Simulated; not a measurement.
**AsRu: one candidate of a structure search**

Aim: relax a trial structure of AsRu and see where it ends.

Program: an electronic-structure code. Level of theory: DFT PBE, scalar-relativistic, plane waves, PAW. These are calculated values, not measurements.

## (1) The system as given

It takes space group F-43m (No. 216, cubic). The conventional cell has a = 5.553 Å, b = 5.553 Å, c = 5.553 Å, α = 90.00°, β = 90.00°, γ = 90.00°. As (site symmetry -43m) is surrounded by 4 Ru at 2.40 Å. Ru (site symmetry -43m) is surrounded by 4 As at 2.40 Å.

Structure file:

```cif
data_structure
_symmetry_space_group_name_H-M 'P 1'
_symmetry_Int_Tables_number 1
_cell_length_a 3.9266
_cell_length_b 3.9266
_cell_length_c 3.9266
_cell_angle_alpha 60.000
_cell_angle_beta 60.000
_cell_angle_gamma 60.000
_cell_volume 42.81
loop_
_atom_site_label
_atom_site_type_symbol
_atom_site_fract_x
_atom_site_fract_y
_atom_site_fract_z
_atom_site_occupancy
As1 As 0.75000 0.75000 0.75000 1
Ru1 Ru 0.00000 0.00000 0.00000 1
```

The cell is invented: species swapped into a database cell of AlP (F-43m, No. 216), with Ru on the Al sites and As on the P sites. Lengths come from tabulated atomic sizes and are only a guess.

## (2) The guess as it stands, on a coarse mesh

input.yaml reads:

```yaml
crystal:
  lattice:
    - [0.0, 2.7765004, 2.7765004]
    - [2.7765004, 0.0, 2.7765004]
    - [2.7765004, 2.7765004, 0.0]
  atoms:
    - { symbol: As, position: [0.75, 0.75, 0.75] }
    - { symbol: Ru, position: [0.0, 0.0, 0.0] }
basis:
  ecutwfc: 420
kpoints:
  mp_grid: { grid: [6, 6, 6] }
hamiltonian:
  xc: pbe
scf:
  occupations: { method: gaussian, width: 0.1 }
  lower_state_search: "off"
output:
  forces: true
  stress: true
  eigenvalues: true
```

Started as:

```console
dft run input.yaml --threads 1 --pin off --max-ram 2048MiB --backend cpu --events-out ev --progress --plain --runs-dir out
```

The log of the run (excerpt; [...] marks lines left out):

```text
Warning: RAYON_NUM_THREADS=1 ignored (pool sized by the plan → 1); use --threads N
[...]
Pseudopotentials: kind: paw
Pseudopotential: As, paw, valence charge 15, recommended cutoff 420 eV (normal), As.paw
Pseudopotential: Ru, paw, valence charge 16, recommended cutoff 420 eV (normal), Ru.paw
Functional definition: PBE
[...]
Crystal: 2 atoms, lattice volume = 42.808 Å³
Basis set: ecut = 420 eV, 869 PW (Γ), exchange–correlation on 54×54×54 points (8 copies of the dense FFT grid, shifted against one another)
Bands: 20, of which v1, the nominal top of the filled ones, is band 16 counted from 1 (15 counted from 0)
Symmetry: 24 space group operations
Space group: F-43m (ITA 216), of the structure as read, at distance tolerance 3.5e-5 Å
k-points: 16 of 216 (time reversal used)
[...]
SCF iter   1: F=—  HF=-10734.518152 eV  |F-HF|=—  |Δ(HF+E_count)|=         —  Δρ=2.21e-3  dr2=1.57e-3  ethr=1.77e-3  ⟨swp⟩=5.6  Hψ=1416  notcnv=0
[...]
SCF iter   6: F=-10734.519656 eV  HF=-10734.519656 eV  |F-HF|=2.82e-9  |Δ(HF+E_count)|=   5.42e-9  Δρ=3.15e-6  dr2=4.05e-9  ethr=2.37e-10  ⟨swp⟩=3.6  Hψ=1213  notcnv=0
[...]
SCF converged after 6 iterations
Free energy (F): -10734.519656 eV
[...]
E sigma→0 (E₀):  -10734.515521 eV
Entropy (-TS):   -0.008269 eV (-4.135 meV/atom)
Fermi energy:    11.495819 eV
[...]
--- Forces (eV/Å), atoms counted from 1 ---
  atom   1  As     0.00000000    -0.00000000     0.00000000
  atom   2  Ru    -0.00000000    -0.00000000     0.00000000
[...]
--- Stress (GPa, compression-positive) ---
       -5.024408       0.000000       0.000000
        0.000000      -5.024408      -0.000000
        0.000000      -0.000000      -5.024408
  P = ⅓ Tr σ = -5.0244 GPa (-50.244 kbar)
--- Band table (eV; the first three rows and the last of 16) ---
  k-point 0: bands = ["-60.6102", "-30.6687", "-30.6687", "-30.6687", "-24.0359", "-24.0359", "-24.0359", "-24.0339", "-24.0339", "-0.4366", "7.6649", "7.6649", "7.6649", "10.2520", "10.2520", "15.1363", "16.5844", "16.5844", "16.5844", "19.7937"]
[...]
```

Wall time 1.1 s (1 thread of Intel Xeon Platinum 8488C (Sapphire Rapids), shared host); peak memory 0.36 GiB.

Read-out: pressure -5.0 GPa, largest force 0.00 eV/Å, gap on this mesh none (metal). A cheap, loose relaxation comes first.

## (3) Rough relaxation on the coarse mesh

Changes to input.yaml since step 2:

```diff
@@ -21 +21,6 @@
   eigenvalues: true
+relax:
+  adjacent_minimum: "off"
+  f_tol: 0.04
+  max_steps: 70
+  cell: { stress_tol: 0.4 }
```

Started as:

```console
dft run input.yaml --threads 1 --pin off --max-ram 2048MiB --backend cpu --events-out ev --progress --plain --runs-dir out
```

The log of the run:

```text
Warning: RAYON_NUM_THREADS=1 ignored (pool sized by the plan → 1); use --threads N
Engine: dft, x86_64-unknown-linux-gnu
Pseudopotentials: kind: paw
Pseudopotential: As, paw, valence charge 15, recommended cutoff 420 eV (normal), As.paw
Pseudopotential: Ru, paw, valence charge 16, recommended cutoff 420 eV (normal), Ru.paw
Functional definition: PBE
  parameter kappa = 0.804
  parameter beta = 0.06672455060314922
  exchange = pbe_x(kappa = kappa, mu = beta*pi^2/3)
  correlation = pbe_c(beta = beta)
Crystal: 2 atoms, lattice volume = 42.808 Å³
Basis set: ecut = 420 eV, 869 PW (Γ), exchange–correlation on 54×54×54 points (8 copies of the dense FFT grid, shifted against one another)
Bands: 20, of which v1, the nominal top of the filled ones, is band 16 counted from 1 (15 counted from 0)
Symmetry: 24 space group operations
Space group: F-43m (ITA 216), of the structure as read, at distance tolerance 3.5e-5 Å
k-points: 16 of 216 (time reversal used)
Non-local potential: As, projectors of the file, l = 0: 2, l = 1: 2, l = 2: 3, l = 3: 1
Non-local potential: Ru, projectors of the file, l = 0: 3, l = 1: 2, l = 2: 2, l = 3: 1
PAW form: soft (Blöchl's): semilocal exchange-correlation on the pseudo side does not see the compensation charge
PAW one-centre angular grid: As, 590 points (default); XC on 64 Gauss nodes
PAW one-centre angular grid: Ru, 590 points (default); XC on 64 Gauss nodes
Initial density: superposition of atomic densities (neutral atoms: chi_scale 0, normalization atom), corrected by the library's trained network
Initial wavefunctions: pseudopotential atomic-orbital guess
Functional: x = pbe(κ = 0.804, μ = 0.2195149727645171), c = pbe(β = 0.06672455060314922)
SCF iter   1: F=—  HF=-10734.518152 eV  |F-HF|=—  |Δ(HF+E_count)|=         —  Δρ=2.21e-3  dr2=1.57e-3  ethr=1.77e-3  ⟨swp⟩=5.6  Hψ=1416  notcnv=0
preconditioner: auto → LDOS  [metal: Δε(μ)=0.080 eV  Ē_g=8.147 eV  σ=0.100 eV  W_gap=0.41  n_scr=14 (ndim 8)  ℏωp=20.5 eV  f_vac=0.023  D(μ)=1.66/eV (n_scr^D=14)  β→1.0]
SCF iter   2: F=—  HF=-10734.519714 eV  |F-HF|=—  |Δ(HF+E_count)|=   1.56e-3  Δρ=8.55e-4  dr2=2.72e-4  ethr=5.05e-6  ⟨swp⟩=2.4  Hψ=715  notcnv=0
SCF iter   3: F=—  HF=-10734.519665 eV  |F-HF|=—  |Δ(HF+E_count)|=   4.98e-5  Δρ=1.78e-4  dr2=1.08e-5  ethr=8.76e-7  ⟨swp⟩=2.0  Hψ=525  notcnv=0
SCF iter   4: F=—  HF=-10734.519656 eV  |F-HF|=—  |Δ(HF+E_count)|=   9.06e-6  Δρ=3.72e-5  dr2=7.60e-7  ethr=3.48e-8  ⟨swp⟩=2.0  Hψ=549  notcnv=0
iter 5 did not close the SCF: its close was put off for the readings that it lacked (scf_convergence_deferred on its scf_iter line)
SCF iter   5: F=-10734.519655 eV  HF=-10734.519656 eV  |F-HF|=7.45e-8  |Δ(HF+E_count)|=   3.38e-8  Δρ=1.20e-5  dr2=7.34e-8  ethr=2.45e-9  ⟨swp⟩=2.0  Hψ=500  notcnv=0
SCF iter   6: F=-10734.519656 eV  HF=-10734.519656 eV  |F-HF|=2.83e-9  |Δ(HF+E_count)|=   5.36e-9  Δρ=3.15e-6  dr2=4.05e-9  ethr=2.37e-10  ⟨swp⟩=3.6  Hψ=1224  notcnv=0
SCF 1 converged in 6 iterations: F = -10734.519656 eV  dr2 = 4.05e-9
relax step   1: F+E_penalty+E_count = -10734.51965553 eV  Δ(F+E_penalty+E_count) = +0.000e0 eV  max|allowed force component| = 6.014e-17 eV/Å  Δτ_max = 0.0000 Å  P = -5.024 GPa  Ω = 42.808 Å³  (6 SCF iters, dr2 threshold 1.00e-7 eV, accepted)
Crystal: 2 atoms, lattice volume = 40.717 Å³
Basis set: ecut = 420 eV, 821 PW (Γ), exchange–correlation on 54×54×54 points (8 copies of the dense FFT grid, shifted against one another)
Initial density: handed on by an earlier stage of this run
Initial wavefunctions: those handed on with the density
iter 1 solved again at ethr=1.08e-5 eV; its pass at ethr=3.10e-3 eV (dr2=3.34e-3 eV) is discarded
SCF iter   1: F=—  HF=-10734.550447 eV  |F-HF|=—  |Δ(HF+E_count)|=         —  Δρ=2.73e-3  dr2=3.39e-3  ethr=1.08e-5  ⟨swp⟩=2.0  Hψ=1777  notcnv=0
preconditioner: auto → LDOS  [metal: Δε(μ)=0.087 eV  Ē_g=8.463 eV  σ=0.100 eV  W_gap=0.44  n_scr=14 (ndim 8)  ℏωp=21.0 eV  f_vac=0.012  D(μ)=1.63/eV (n_scr^D=14)  β→1.0]
SCF iter   2: F=—  HF=-10734.550270 eV  |F-HF|=—  |Δ(HF+E_count)|=   1.77e-4  Δρ=1.29e-3  dr2=8.72e-4  ethr=1.08e-5  ⟨swp⟩=2.1  Hψ=490  notcnv=0
SCF iter   3: F=—  HF=-10734.550089 eV  |F-HF|=—  |Δ(HF+E_count)|=   1.81e-4  Δρ=2.90e-4  dr2=4.34e-5  ethr=2.81e-6  ⟨swp⟩=2.0  Hψ=503  notcnv=0
SCF iter   4: F=—  HF=-10734.550077 eV  |F-HF|=—  |Δ(HF+E_count)|=   1.23e-5  Δρ=5.14e-5  dr2=1.04e-6  ethr=1.40e-7  ⟨swp⟩=2.1  Hψ=507  notcnv=0
SCF iter   5: F=-10734.550077 eV  HF=-10734.550077 eV  |F-HF|=9.37e-8  |Δ(HF+E_count)|=   2.15e-7  Δρ=1.58e-5  dr2=1.40e-7  ethr=6.45e-10  ⟨swp⟩=5.5  Hψ=1449  notcnv=0
SCF 2 converged in 5 iterations: F = -10734.550077 eV  dr2 = 1.40e-7
relax step   2: F+E_penalty+E_count = -10734.55007692 eV  Δ(F+E_penalty+E_count) = -3.042e-2 eV  max|allowed force component| = 3.296e-17 eV/Å  Δτ_max = 0.0000 Å  P = +0.708 GPa  Ω = 40.717 Å³  energy of the carried Pulay correction = +4.448e-4 eV  (5 SCF iters, dr2 threshold 2.00e-7 eV, accepted)
Crystal: 2 atoms, lattice volume = 40.964 Å³
iter 1 solved again at ethr=1.23e-7 eV; its pass at ethr=3.10e-3 eV (dr2=3.80e-5 eV) is discarded
SCF iter   1: F=—  HF=-10734.550530 eV  |F-HF|=—  |Δ(HF+E_count)|=         —  Δρ=3.27e-4  dr2=4.76e-5  ethr=1.23e-7  ⟨swp⟩=2.0  Hψ=1689  notcnv=0
preconditioner: auto → LDOS  [metal: Δε(μ)=0.085 eV  Ē_g=8.423 eV  σ=0.100 eV  W_gap=0.44  n_scr=14 (ndim 8)  ℏωp=20.9 eV  f_vac=0.016  D(μ)=1.64/eV (n_scr^D=14)  β→1.0]
SCF iter   2: F=—  HF=-10734.550523 eV  |F-HF|=—  |Δ(HF+E_count)|=   6.54e-6  Δρ=1.54e-4  dr2=1.22e-5  ethr=1.23e-7  ⟨swp⟩=2.0  Hψ=490  notcnv=0
SCF iter   3: F=—  HF=-10734.550521 eV  |F-HF|=—  |Δ(HF+E_count)|=   2.36e-6  Δρ=3.56e-5  dr2=6.49e-7  ethr=3.95e-8  ⟨swp⟩=2.0  Hψ=502  notcnv=0
SCF iter   4: F=-10734.550521 eV  HF=-10734.550521 eV  |F-HF|=3.53e-9  |Δ(HF+E_count)|=   1.63e-7  Δρ=6.09e-6  dr2=1.46e-8  ethr=6.45e-10  ⟨swp⟩=5.0  Hψ=1384  notcnv=0
SCF 3 converged in 4 iterations: F = -10734.550521 eV  dr2 = 1.46e-8
relax step   3: F+E_penalty+E_count = -10734.55052070 eV  Δ(F+E_penalty+E_count) = -4.438e-4 eV  max|allowed force component| = 2.833e-17 eV/Å  Δτ_max = 0.0000 Å  P = -0.060 GPa  Ω = 40.964 Å³  energy of the carried Pulay correction = +3.910e-4 eV  (4 SCF iters, dr2 threshold 2.00e-7 eV, accepted)
Initial wavefunctions: pseudopotential atomic-orbital guess (no wavefunctions were taken with the density)
iter 1 solved again at ethr=2.11e-7 eV; its pass at ethr=3.10e-3 eV (dr2=6.55e-5 eV) is discarded
SCF iter   1: F=—  HF=-10734.550058 eV  |F-HF|=—  |Δ(HF+E_count)|=         —  Δρ=9.53e-5  dr2=6.84e-7  ethr=2.11e-7  ⟨swp⟩=3.0  Hψ=2282  notcnv=0
SCF iter   2: F=—  HF=-10734.550052 eV  |F-HF|=—  |Δ(HF+E_count)|=   5.46e-6  Δρ=2.34e-5  dr2=1.41e-7  ethr=2.21e-9  ⟨swp⟩=2.0  Hψ=568  notcnv=0
SCF iter   3: F=—  HF=-10734.550052 eV  |F-HF|=—  |Δ(HF+E_count)|=   1.75e-7  Δρ=5.09e-6  dr2=6.56e-9  ethr=4.55e-10  ⟨swp⟩=2.0  Hψ=568  notcnv=0
SCF iter   4: F=-10734.550052 eV  HF=-10734.550052 eV  |F-HF|=6.97e-10  |Δ(HF+E_count)|=   7.62e-9  Δρ=1.86e-6  dr2=1.19e-9  ethr=4.13e-12  ⟨swp⟩=5.3  Hψ=1273  notcnv=0
SCF 4 converged in 4 iterations: F = -10734.550052 eV  dr2 = 1.19e-9
relax step   4: F+E_penalty+E_count = -10734.55005210 eV  Δ(F+E_penalty+E_count) = +4.686e-4 eV  max|allowed force component| = 2.255e-17 eV/Å  Δτ_max = 0.0000 Å  P = -0.050 GPa  Ω = 40.964 Å³  stress off target by 5.04e-2 GPa  SCF on the basis re-selected at this cell (its energy is not comparable with the rows above)  (4 SCF iters)
basis re-selected at this cell: Δ(F+E_penalty+E_count) = +4.686e-4 eV, ΔP = +0.009 GPa vs the last step (what re-selecting the basis moved, of the pressure what is left beyond the Pulay correction that the steps carried, after the strain that the cell walked since its last selection, with what the two solves' SCF thresholds leave and, on support functions, any second-order correction that the steps lacked; it is no measure of the basis error at this ecutwfc). This SCF's stress stands 5.04e-2 GPa from its target on what of the cell is left free (relax.cell.stress_tol is 4.00e-1 GPa) and its largest allowed force component is 2.26e-17 eV/Å (relax.f_tol is 4.00e-2 eV/Å): within both
SCF converged after 4 iterations
Free energy (F): -10734.550052 eV
Harris-Foulkes:  -10734.550052 eV  (|F-HF|=6.97e-10)
Internal energy: -10734.541872 eV  (E = F + TS)
E sigma→0 (E₀):  -10734.545962 eV
Entropy (-TS):   -0.008180 eV (-4.090 meV/atom)
Fermi energy:    12.245799 eV
--- Per-component energies (eV) ---
  E_band       = -424.290531
  E_kinetic    = 620.123923
  E_local      = -3701.700699  (includes V_loc(G=0)·N_el)
  E_nonlocal   = -323.102705
  E_hartree    = 1645.846897
  E_xc         = -268.871718
  E_vxc        = -317.264546  (∫ρ·V_xc dr)
  E_paw        = -5298.773838  (= ΣΔE_a)
  E_vpaw       = 5.961129  (= ΣTr[D̂ρ^β])
  E_aug_tail   = -0.000161  (compensation charges beyond the density's cutoff)
  E_ewald      = -3408.063570
  E_smearing   = -0.008180  (= −TS)
  E_closure    = 0.000000  (closes the sum)
  Σ components = -10734.550052   (vs F -10734.550052, Δ=0.00e0)
--- Forces (eV/Å), atoms counted from 1 ---
  atom   1  As    -0.00000000    -0.00000000    -0.00000000
  atom   2  Ru    -0.00000000    -0.00000000     0.00000000
  max |Σ_I F_I| component: 6.71e-17 eV/Å
--- Stress (GPa, compression-positive) ---
       -0.050432       0.000000       0.000000
        0.000000      -0.050432       0.000000
        0.000000       0.000000      -0.050432
  P = ⅓ Tr σ = -0.0504 GPa (-0.504 kbar)
--- Band table (eV; the first three rows and the last of 16) ---
  k-point 0: bands = ["-59.8979", "-29.9705", "-29.9705", "-29.9705", "-23.3121", "-23.3121", "-23.3121", "-23.3112", "-23.3112", "0.0829", "8.2183", "8.2183", "8.2183", "10.9064", "10.9064", "16.0617", "17.6042", "17.6042", "17.6042", "20.7360"]
  k-point 1: bands = ["-59.8976", "-29.9748", "-29.9710", "-29.9710", "-23.3155", "-23.3140", "-23.3140", "-23.3098", "-23.3098", "0.3325", "7.9821", "8.3468", "8.3468", "10.8589", "10.8589", "15.3088", "17.0741", "17.0741", "17.3971", "20.4938"]
  k-point 2: bands = ["-59.8969", "-29.9834", "-29.9720", "-29.9720", "-23.3223", "-23.3158", "-23.3158", "-23.3093", "-23.3093", "0.8794", "7.7247", "8.5517", "8.5517", "10.9575", "10.9575", "12.8417", "15.9538", "15.9538", "17.8407", "21.2960"]
  k-point 15: bands = ["-59.8961", "-29.9852", "-29.9786", "-29.9755", "-23.3257", "-23.3198", "-23.3198", "-23.3095", "-23.3085", "1.5506", "7.5779", "9.0635", "9.6630", "10.6422", "10.9524", "11.6830", "12.5242", "13.7150", "19.6945", "20.8872"]
--- Relaxed structure (3 steps of the walk, 3 accepted, 1 SCFs on fresh bases) ---
  F+E_penalty+E_count = -10734.55005210 eV   max|allowed force component| = 2.255e-17 eV/Å   (the final SCF, on the basis selected at the relaxed cell)
  cell:  # Å, volume = 40.9644 Å³
    - [1.6305190505265886e-33, 2.7360589840202603, 2.7360589840202603]
    - [2.7360589840202603, 4.0253439059875155e-33, 2.7360589840202603]
    - [2.7360589840202603, 2.7360589840202603, 7.643058049343382e-34]
  atoms:
    - { symbol: As, position: [0.7500000000000002, 0.7500000000000002, 0.7500000000000002] }
    - { symbol: Ru, position: [2.96247960351593e-34, -1.8786456022296142e-35, 7.370071208746945e-35] }
```

Wall time 7.7 s (1 thread of Intel Xeon Platinum 8488C (Sapphire Rapids), shared host); peak memory 0.39 GiB.

The steps of the relaxation:

```csv
step,E - E(step 1) (eV/cell),largest force component (eV/Å),pressure (GPa),volume (Å³)
1,0.0000,0.0000,-5.02,42.81
2,-0.0304,0.0000,0.71,40.72
3,-0.0309,0.0000,-0.06,40.96
4,-0.0304,0.0000,-0.05,40.96
```

Step 1 is the start. Step 4 repeats the geometry before it on a plane-wave basis chosen anew for that cell, so its energy need not be comparable with the rows above.

Lengths and angles in the start's conventional setting:

|  | before | after | change |
| --- | --- | --- | --- |
| a (Å) | 5.553 | 5.472 | -1.5 % |
| b (Å) | 5.553 | 5.472 | -1.5 % |
| c (Å) | 5.553 | 5.472 | -1.5 % |
| volume (Å³/atom) | 21.40 | 20.48 | -4.3 % |
| shortest distance (Å) | 2.405 | 2.369 | -1.5 % |
| space group (0.01 Å) | F-43m | F-43m | same |

Forces and stress were held to the start's 24 operations: a distortion of lower symmetry was not tested.

[end of part 1 of 2]
